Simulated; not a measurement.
# MgSe+ (doublet): from Hartree-Fock to the top rungs at distance Se1–Mg2 = 2.162 Å, cc-pVDZ

Aim: climb from Hartree-Fock through coupled cluster and multireference methods for MgSe+ (doublet) at one geometry and basis, and see what each rung misses.

Program: an electronic-structure code, Gaussian basis. Level of theory: cc-pVDZ, core rule «outside noble gas», up to 19 orbitals frozen. These are calculated values, not measurements.

The runs, in order: UHF; CCSD(T) on ROHF; CCSD(T) on UHF; BCCD(T) on ROHF; CISD as a restricted active space (open shells left free, so some higher excitations enter); CCSDT(Q) on ROHF; CCSDT(Q) on UHF; CASSCF and MRCISD+Q, 3 electrons in 3 orbitals; CASSCF and NEVPT2, 3 electrons in 3 orbitals; Full CI; Full CI in the symmetry of the determinant.

42 further runs of the same task are left out: 23 for a known fault of the program, 15 that didn't finish, 4 set aside as unsound or not needed. Runs told in other sessions of the task aren't counted.

### Step 1. The geometry

The geometry derives from a PBE0/def2-TZVP stationary point (not a proven minimum). One bond is set to the value named and the two fragments are kept rigid. No spin-orbit coupling is included. The filled d shell of Se may be among the frozen orbitals whatever the setting's name suggests.

2 atoms, charge 1, spin multiplicity 2.

Atoms are counted from 1 here; the program's logs count them from 0.

Bond lengths: Se1–Mg2 2.162 Å.

As a file:

```xyz
2
MgSe
Se    0.00000    0.00000    0.00000
Mg    0.00000    0.00000    2.16200
```

In the tables R marks a restricted open-shell determinant and U an unrestricted one; 'pair' is the active space of 3 electrons in 3 orbitals; energies count from the table's Hartree-Fock row.

### Step 2. UHF

in.yaml

```yaml
crystal:
  periodic: [false, false, false]
  atoms:
    - {symbol: Se, position_ang: [0.000000, 0.000000, 0.000000]}
    - {symbol: Mg, position_ang: [0.000000, 0.000000, 2.162000]}
basis:
  gaussian: {orbitals: cc-pVDZ}
total_charge: 1
magnetization: {spin_polarized: true, initial_magnetization: 1}
hamiltonian: {xc: hf}
output: {orbitals: {seedname: orbitals}}
```

Run with:

```sh
$ dft run in.yaml --threads 1 --pin off --events-out ev --progress --plain --max-ram 2393MiB
```

What it wrote:

```text
Functional definition: HF
  name "HF"
  cite "Fock, Z. Phys. 61, 126 (1930) doi:10.1007/BF01340294"
  parent pbe
  exchange = exact_x
  correlation = 0
492 factors; integrals over basis functions are off by at most 6.9e-4 eV
mean field evaluation 1: about -70725.6659 eV, gradient 1.4e1 eV
mean field evaluation 2: about -70725.6909 eV, gradient 1.4e1 eV
mean field evaluation 4: about -70727.1426 eV, gradient 6.3e-1 eV
mean field evaluation 8: about -70727.1500 eV, gradient 3.7e-3 eV
mean field evaluation 16: about -70726.4977 eV, gradient 2.1e0 eV
mean field evaluation 32: about -70725.2702 eV, gradient 2.3e0 eV
mean field -70727.15003052 eV, -2599.1748230375 hartree, gradient 1.2e-5 eV, S^2 0.760303; 0 other end points of the search recorded, 0 dependent functions left out
reference -70727.15003052 eV, -2599.1748230375 hartree; 23, 22 occupied and 22, 23 virtual orbitals, 492 factors
Total energy: -70727.15003052 eV, -2599.1748230375 hartree
```

Wall time 0.96 s (1 thread of Arm Neoverse V1, shared host).

From the report: ⟨S²⟩ of the determinant 0.760 (pure doublet: 0.75).

### Step 3. CCSD(T) on ROHF

in.yaml

```yaml
crystal:
  periodic: [false, false, false]
  atoms:
    - {symbol: Se, position_ang: [0.000000, 0.000000, 0.000000]}
    - {symbol: Mg, position_ang: [0.000000, 0.000000, 2.162000]}
basis:
  gaussian: {orbitals: cc-pVDZ}
total_charge: 1
magnetization: {spin_polarized: false, initial_magnetization: 1}
correlation: {method: ccsd_t, electrons: outside_noble_gas}
output: {forces: true}
```

Launched as before.

What it wrote:

```text
Functional definition: HF
  name "HF"
  cite "Fock, Z. Phys. 61, 126 (1930) doi:10.1007/BF01340294"
  parent pbe
  exchange = exact_x
  correlation = 0
492 factors; integrals over basis functions are off by at most 6.9e-4 eV
mean field evaluation 1: about -70725.6992 eV, gradient 1.8e1 eV
mean field evaluation 2: about -70725.7239 eV, gradient 1.9e1 eV
mean field evaluation 4: about -70727.0523 eV, gradient 7.8e-1 eV
mean field evaluation 8: about -70727.0590 eV, gradient 2.2e-1 eV
mean field evaluation 16: about -70727.0515 eV, gradient 8.5e-1 eV
mean field evaluation 32: about -70727.0599 eV, gradient 2.7e-4 eV
mean field evaluation 64: about -70725.4016 eV, gradient 7.7e-3 eV
mean field evaluation 96: about -70727.0590 eV, gradient 2.3e-1 eV
mean field evaluation 128: about -70723.7093 eV, gradient 2.1e0 eV
mean field -70727.05990943 eV, -2599.1715111485 hartree, gradient 5.5e-6 eV, S^2 0.750000; 5 other end points of the search recorded, 0 dependent functions left out
mean field evaluation 160: about -70727.1454 eV, gradient 4.8e-1 eV
determinant -70727.05990943 eV, -2599.1715111485 hartree, with singles and doubles -70730.34760723 eV, -2599.2923318142 hartree
determinant -70725.40164290 eV, -2599.1105709774 hartree, with singles and doubles -70728.71071397 eV, -2599.2321770965 hartree
determinant -70723.77869727 eV, -2599.0509288257 hartree, with singles and doubles -70726.94449191 eV, -2599.1672696328 hartree
19 core orbitals not correlated: weight in the atoms' cores, before any rotation towards them, 1.000 or more for the frozen orbitals, at most 0.000 for the correlated occupied ones
reference -70727.05990943 eV, -2599.1715111485 hartree; 4, 3 occupied and 22, 23 virtual orbitals, 492 factors
second order -2.79606612 eV of doubles, -0.05780683 eV of singles
cycle   1  -3.28794461 eV  change   -2.5e-4 eV  update   9.5e-4
cycle   2  -3.28807474 eV  change   -1.3e-4 eV  update   6.7e-4
cycle   3  -3.28818518 eV  change   -1.1e-4 eV  update   3.7e-4
cycle   4  -3.28823417 eV  change   -4.9e-5 eV  update   1.3e-4
cycle   5  -3.28833485 eV  change   -1.0e-4 eV  update   6.5e-5
cycle   6  -3.28835729 eV  change   -2.2e-5 eV  update   2.9e-5
cycle   7  -3.28833676 eV  change    2.1e-5 eV  update   1.2e-5
cycle   8  -3.28833024 eV  change    6.5e-6 eV  update   3.6e-6
cycle   9  -3.28833142 eV  change   -1.2e-6 eV  update   1.2e-6
cycle  10  -3.28833178 eV  change   -3.6e-7 eV  update   3.1e-7
perturbative correction -0.09136580 eV, -0.0033576312 hartree
the calculation of the forces begins
Total energy: -70730.43960701 eV, -2599.2957127438 hartree
Atom 0 at     0.000000     0.000000     0.000000 Å, force     0.000000    -0.000000    -3.682855 eV/Å
Atom 1 at     0.000000     0.000000     2.162000 Å, force    -0.000000    -0.000000     3.682855 eV/Å
Dipole moment:    -0.000000     0.000000     1.999308 e Å
```

Wall time 3.7 s (1 thread of Arm Neoverse V1, shared host).

From the report: correlation -3.3797 eV; T1 0.024; largest double amplitude 0.06.

### Step 4. CCSD(T) on UHF

in.yaml: that of step 3 with these lines changed.

```diff
@@ -8,3 +8,3 @@
 total_charge: 1
-magnetization: {spin_polarized: false, initial_magnetization: 1}
+magnetization: {spin_polarized: true, initial_magnetization: 1}
 correlation: {method: ccsd_t, electrons: outside_noble_gas}
```

The command is unchanged.

What it wrote:

```text
Functional definition: HF
  name "HF"
  cite "Fock, Z. Phys. 61, 126 (1930) doi:10.1007/BF01340294"
  parent pbe
  exchange = exact_x
  correlation = 0
492 factors; integrals over basis functions are off by at most 6.9e-4 eV
mean field evaluation 1: about -70725.6659 eV, gradient 1.4e1 eV
mean field evaluation 2: about -70725.6909 eV, gradient 1.4e1 eV
mean field evaluation 4: about -70727.1426 eV, gradient 6.3e-1 eV
mean field evaluation 8: about -70727.1500 eV, gradient 3.7e-3 eV
mean field evaluation 16: about -70719.7680 eV, gradient 2.0e1 eV
mean field evaluation 32: about -70727.1500 eV, gradient 6.4e-5 eV
mean field evaluation 64: about -70725.3578 eV, gradient 4.9e-3 eV
mean field evaluation 96: about -70719.3401 eV, gradient 1.7e1 eV
mean field evaluation 128: about -70727.1500 eV, gradient 1.0e-3 eV
mean field evaluation 160: about -70725.3578 eV, gradient 8.2e-4 eV
mean field evaluation 192: about -70725.4717 eV, gradient 8.1e-1 eV
mean field evaluation 224: about -70723.7347 eV, gradient 2.2e-3 eV
mean field evaluation 256: about -70722.2492 eV, gradient 2.5e0 eV
mean field evaluation 288: about -70722.1137 eV, gradient 6.3e0 eV
mean field evaluation 320: about -70723.7481 eV, gradient 1.5e1 eV
mean field evaluation 352: about -70725.2150 eV, gradient 2.7e0 eV
mean field evaluation 384: about -70725.5045 eV, gradient 3.7e-4 eV
mean field evaluation 416: about -70723.7849 eV, gradient 1.7e-2 eV
mean field evaluation 448: about -70723.8193 eV, gradient 1.7e0 eV
mean field evaluation 480: about -70723.3449 eV, gradient 1.0e-2 eV
mean field evaluation 512: about -70727.0834 eV, gradient 1.4e0 eV
mean field evaluation 544: about -70725.5045 eV, gradient 7.1e-3 eV
mean field evaluation 576: about -70723.7576 eV, gradient 1.4e0 eV
mean field evaluation 608: about -70723.8796 eV, gradient 5.4e0 eV
mean field evaluation 640: about -70724.1518 eV, gradient 9.7e-4 eV
mean field evaluation 672: about -70724.1518 eV, gradient 8.4e-4 eV
mean field -70727.15003052 eV, -2599.1748230375 hartree, gradient 6.2e-6 eV, S^2 0.760303; 14 other end points of the search recorded, 0 dependent functions left out
determinant -70727.15003052 eV, -2599.1748230375 hartree, with singles and doubles -70730.35202361 eV, -2599.2924941130 hartree
determinant -70725.84106289 eV, -2599.1267193642 hartree, with singles and doubles -70728.39707400 eV, -2599.2206510401 hartree
determinant -70725.50446471 eV, -2599.1143496094 hartree, with singles and doubles -70728.71632498 eV, -2599.2323832973 hartree
determinant -70725.35778004 eV, -2599.1089590472 hartree, with singles and doubles -70728.00237131 eV, -2599.2061459838 hartree
determinant -70724.15179456 eV, -2599.0646398982 hartree, with singles and doubles -70726.73918612 eV, -2599.1597247844 hartree
determinant -70723.78491898 eV, -2599.0511574695 hartree, with singles and doubles -70726.94481866 eV, -2599.1672816407 hartree
determinant -70723.73465098 eV, -2599.0493101544 hartree, with singles and doubles -70726.79818750 eV, -2599.1618930449 hartree
19 core orbitals not correlated: weight in the atoms' cores, before any rotation towards them, 1.000 or more for the frozen orbitals, at most 0.000 for the correlated occupied ones
reference -70727.15003052 eV, -2599.1748230375 hartree; 4, 3 occupied and 22, 23 virtual orbitals, 492 factors
second order -2.75721033 eV of doubles, -0.00000000 eV of singles
cycle   1  -3.20220253 eV  change   -2.1e-4 eV  update   1.0e-3
cycle   2  -3.20234418 eV  change   -1.4e-4 eV  update   7.5e-4
cycle   3  -3.20246119 eV  change   -1.2e-4 eV  update   4.1e-4
cycle   4  -3.20251855 eV  change   -5.7e-5 eV  update   1.1e-4
cycle   5  -3.20261581 eV  change   -9.7e-5 eV  update   5.4e-5
cycle   6  -3.20263708 eV  change   -2.1e-5 eV  update   2.1e-5
cycle   7  -3.20262222 eV  change    1.5e-5 eV  update   8.3e-6
cycle   8  -3.20261637 eV  change    5.9e-6 eV  update   2.8e-6
cycle   9  -3.20261699 eV  change   -6.2e-7 eV  update   1.1e-6
cycle  10  -3.20261732 eV  change   -3.3e-7 eV  update   3.3e-7
perturbative correction -0.08900379 eV, -0.0032708289 hartree
the calculation of the forces begins
Total energy: -70730.44165163 eV, -2599.2957878822 hartree
Atom 0 at     0.000000     0.000000     0.000000 Å, force     0.000000     0.000000    -3.682235 eV/Å
Atom 1 at     0.000000     0.000000     2.162000 Å, force     0.000000     0.000000     3.682235 eV/Å
Dipole moment:    -0.000000     0.000000     1.999742 e Å
```

Run time: 8 s. Hardware: 1 thread of Arm Neoverse V1, shared host.

From the report: ⟨S²⟩ of the determinant 0.760 (pure doublet: 0.75); correlation -3.2916 eV; T1 0.019; largest double amplitude 0.06.

### Step 5. BCCD(T) on ROHF

in.yaml

```yaml
crystal:
  periodic: [false, false, false]
  atoms:
    - {symbol: Se, position_ang: [0.000000, 0.000000, 0.000000]}
    - {symbol: Mg, position_ang: [0.000000, 0.000000, 2.162000]}
basis:
  gaussian: {orbitals: cc-pVDZ}
total_charge: 1
magnetization: {spin_polarized: false, initial_magnetization: 1}
correlation: {method: bccd_t, electrons: outside_noble_gas}
```

The command is unchanged.

What it wrote:

```text
Functional definition: HF
  name "HF"
  cite "Fock, Z. Phys. 61, 126 (1930) doi:10.1007/BF01340294"
  parent pbe
  exchange = exact_x
  correlation = 0
492 factors; integrals over basis functions are off by at most 6.9e-4 eV
mean field evaluation 1: about -70725.6992 eV, gradient 1.8e1 eV
mean field evaluation 2: about -70725.7239 eV, gradient 1.9e1 eV
mean field evaluation 4: about -70727.0523 eV, gradient 7.8e-1 eV
mean field evaluation 8: about -70727.0590 eV, gradient 2.2e-1 eV
mean field evaluation 16: about -70727.0515 eV, gradient 8.5e-1 eV
mean field evaluation 32: about -70727.0599 eV, gradient 2.7e-4 eV
mean field evaluation 64: about -70725.4016 eV, gradient 7.7e-3 eV
mean field evaluation 96: about -70727.0590 eV, gradient 2.3e-1 eV
mean field evaluation 128: about -70723.7093 eV, gradient 2.1e0 eV
mean field -70727.05990943 eV, -2599.1715111485 hartree, gradient 5.5e-6 eV, S^2 0.750000; 5 other end points of the search recorded, 0 dependent functions left out
mean field evaluation 160: about -70727.1454 eV, gradient 4.8e-1 eV
determinant -70727.05990943 eV, -2599.1715111485 hartree, with singles and doubles -70730.34760723 eV, -2599.2923318142 hartree
determinant -70725.40164290 eV, -2599.1105709774 hartree, with singles and doubles -70728.71071397 eV, -2599.2321770965 hartree
determinant -70723.77869727 eV, -2599.0509288257 hartree, with singles and doubles -70726.94449191 eV, -2599.1672696328 hartree
19 core orbitals not correlated: weight in the atoms' cores, before any rotation towards them, 1.000 or more for the frozen orbitals, at most 0.000 for the correlated occupied ones
reference -70727.05990943 eV, -2599.1715111485 hartree; 4, 3 occupied and 22, 23 virtual orbitals, 492 factors
second order -2.79606612 eV of doubles, -0.05780683 eV of singles
cycle   1  -3.28587384 eV  change    1.8e-3 eV  update   8.7e-3
cycle   2  -3.28479793 eV  change    1.1e-3 eV  update   2.0e-3
cycle   3  -3.28501638 eV  change   -2.2e-4 eV  update   1.3e-3
cycle   4  -3.28465026 eV  change    3.7e-4 eV  update   5.4e-4
cycle   5  -3.28470246 eV  change   -5.2e-5 eV  update   2.8e-4
cycle   6  -3.28474674 eV  change   -4.4e-5 eV  update   1.3e-4
cycle   7  -3.28474612 eV  change    6.3e-7 eV  update   4.6e-5
cycle   8  -3.28474350 eV  change    2.6e-6 eV  update   1.4e-5
cycle   9  -3.28474074 eV  change    2.8e-6 eV  update   7.4e-6
perturbative correction -0.09358260 eV, -0.0034390970 hartree
Total energy: -70730.43823277 eV, -2599.2956622412 hartree
```

It took 2.9 s on 1 thread of Arm Neoverse V1, shared host.

From the report: correlation -3.3783 eV; largest double amplitude 0.06.

### Step 6. CISD as a restricted active space (open shells left free, so some higher excitations enter)

in.yaml: that of step 5 with these lines changed.

```diff
@@ -9,2 +9,2 @@
 magnetization: {spin_polarized: false, initial_magnetization: 1}
-correlation: {method: bccd_t, electrons: outside_noble_gas}
+correlation: {active_space: {ras: {orbitals: [3, 1, 22], electrons: 7, max_holes: 2, max_particles: 2}, fixed_orbitals: true}}
```

Launched as before.

What it wrote:

```text
Functional definition: HF
  name "HF"
  cite "Fock, Z. Phys. 61, 126 (1930) doi:10.1007/BF01340294"
  parent pbe
  exchange = exact_x
  correlation = 0
492 factors; integrals over basis functions are off by at most 6.9e-4 eV
mean field evaluation 1: about -70725.6992 eV, gradient 1.8e1 eV
mean field evaluation 2: about -70725.7239 eV, gradient 1.9e1 eV
mean field evaluation 4: about -70727.0523 eV, gradient 7.8e-1 eV
mean field evaluation 8: about -70727.0590 eV, gradient 2.2e-1 eV
mean field evaluation 16: about -70727.0599 eV, gradient 8.3e-2 eV
mean field evaluation 32: about -70727.0238 eV, gradient 2.0e-1 eV
mean field -70727.05990943 eV, -2599.1715111485 hartree, gradient 5.5e-6 eV, S^2 0.750000; 3 other end points of the search recorded, 0 dependent functions left out
reference -70727.05990943 eV, -2599.1715111485 hartree; 23, 22 occupied and 22, 23 virtual orbitals, 492 factors
state -70730.21766940 eV, -2599.2875566870 hartree
Total energy: -70730.21766940 eV, -2599.2875566870 hartree
```

Run time: 1.4 s. Hardware: 1 thread of Arm Neoverse V1, shared host.

From the report: 3,204 determinants.

### Step 7. CCSDT(Q) on ROHF

in.yaml: that of step 6 with these lines changed.

```diff
@@ -9,2 +9,2 @@
 magnetization: {spin_polarized: false, initial_magnetization: 1}
-correlation: {active_space: {ras: {orbitals: [3, 1, 22], electrons: 7, max_holes: 2, max_particles: 2}, fixed_orbitals: true}}
+correlation: {method: ccsdt_q, electrons: outside_noble_gas}
```

Launched as before.

What it wrote:

```text
Functional definition: HF
  name "HF"
  cite "Fock, Z. Phys. 61, 126 (1930) doi:10.1007/BF01340294"
  parent pbe
  exchange = exact_x
  correlation = 0
852 factors; integrals over basis functions are off by at most 1.7e-7 eV
mean field evaluation 1: about -70725.6958 eV, gradient 1.8e1 eV
mean field evaluation 2: about -70725.7221 eV, gradient 1.9e1 eV
mean field evaluation 4: about -70727.0516 eV, gradient 7.8e-1 eV
mean field evaluation 8: about -70727.0591 eV, gradient 2.2e-1 eV
mean field evaluation 16: about -70727.0513 eV, gradient 8.7e-1 eV
mean field evaluation 32: about -70725.2718 eV, gradient 4.4e0 eV
mean field evaluation 64: about -70723.7788 eV, gradient 4.7e-4 eV
mean field evaluation 96: about -70725.4017 eV, gradient 3.4e-2 eV
mean field -70727.05999981 eV, -2599.1715144699 hartree, gradient 6.1e-6 eV, S^2 0.750000; 4 other end points of the search recorded, 0 dependent functions left out
mean field evaluation 128: about -70726.9847 eV, gradient 5.7e0 eV
mean field evaluation 160: about -70725.8411 eV, gradient 6.7e-2 eV
determinant -70727.05999981 eV, -2599.1715144699 hartree, with singles and doubles -70730.34769749 eV, -2599.2923351312 hartree
determinant -70725.40173560 eV, -2599.1105743841 hartree, with singles and doubles -70728.71080486 eV, -2599.2321804367 hartree
determinant -70723.77880052 eV, -2599.0509326199 hartree, with singles and doubles -70726.94464139 eV, -2599.1672751263 hartree
19 core orbitals not correlated: weight in the atoms' cores, before any rotation towards them, 1.000 or more for the frozen orbitals, at most 0.000 for the correlated occupied ones
reference -70727.05999981 eV, -2599.1715144699 hartree; 4, 3 occupied and 22, 23 virtual orbitals, 852 factors
second order -2.79607373 eV of doubles, -0.05780681 eV of singles
cycle   1  -3.16928298 eV  change   -3.1e-1 eV  update   6.3e-2
cycle   2  -3.30173344 eV  change   -1.3e-1 eV  update   3.1e-2
cycle   3  -3.39982711 eV  change   -9.8e-2 eV  update   2.1e-2
cycle   4  -3.39319432 eV  change    6.6e-3 eV  update   7.9e-3
cycle   5  -3.39225915 eV  change    9.4e-4 eV  update   4.8e-3
cycle   6  -3.39484882 eV  change   -2.6e-3 eV  update   2.6e-3
cycle   7  -3.39425390 eV  change    5.9e-4 eV  update   1.6e-3
cycle   8  -3.39489972 eV  change   -6.5e-4 eV  update   9.4e-4
cycle   9  -3.39559018 eV  change   -6.9e-4 eV  update   5.4e-4
cycle  10  -3.39526906 eV  change    3.2e-4 eV  update   2.5e-4
cycle  11  -3.39549358 eV  change   -2.2e-4 eV  update   1.4e-4
cycle  12  -3.39546212 eV  change    3.1e-5 eV  update   6.3e-5
cycle  13  -3.39546380 eV  change   -1.7e-6 eV  update   2.9e-5
cycle  14  -3.39547270 eV  change   -8.9e-6 eV  update   1.5e-5
cycle  15  -3.39547266 eV  change    4.1e-8 eV  update   8.1e-6
cycle  16  -3.39546993 eV  change    2.7e-6 eV  update   4.7e-6
cycle  17  -3.39546982 eV  change    1.1e-7 eV  update   2.5e-6
cycle  18  -3.39546935 eV  change    4.8e-7 eV  update   1.5e-6
cycle  19  -3.39546920 eV  change    1.5e-7 eV  update   1.0e-6
cycle  20  -3.39546929 eV  change   -9.4e-8 eV  update   5.9e-7
perturbative correction -0.00651397 eV, -0.0002393841 hartree
Total energy: -70730.46198307 eV, -2599.2965350489 hartree
```

Run time: 8 s. Hardware: 1 thread of Arm Neoverse V1, shared host.

From the report: correlation -3.4020 eV; T1 0.025; largest double amplitude 0.07.

(Part 1 of 2 ends here.)
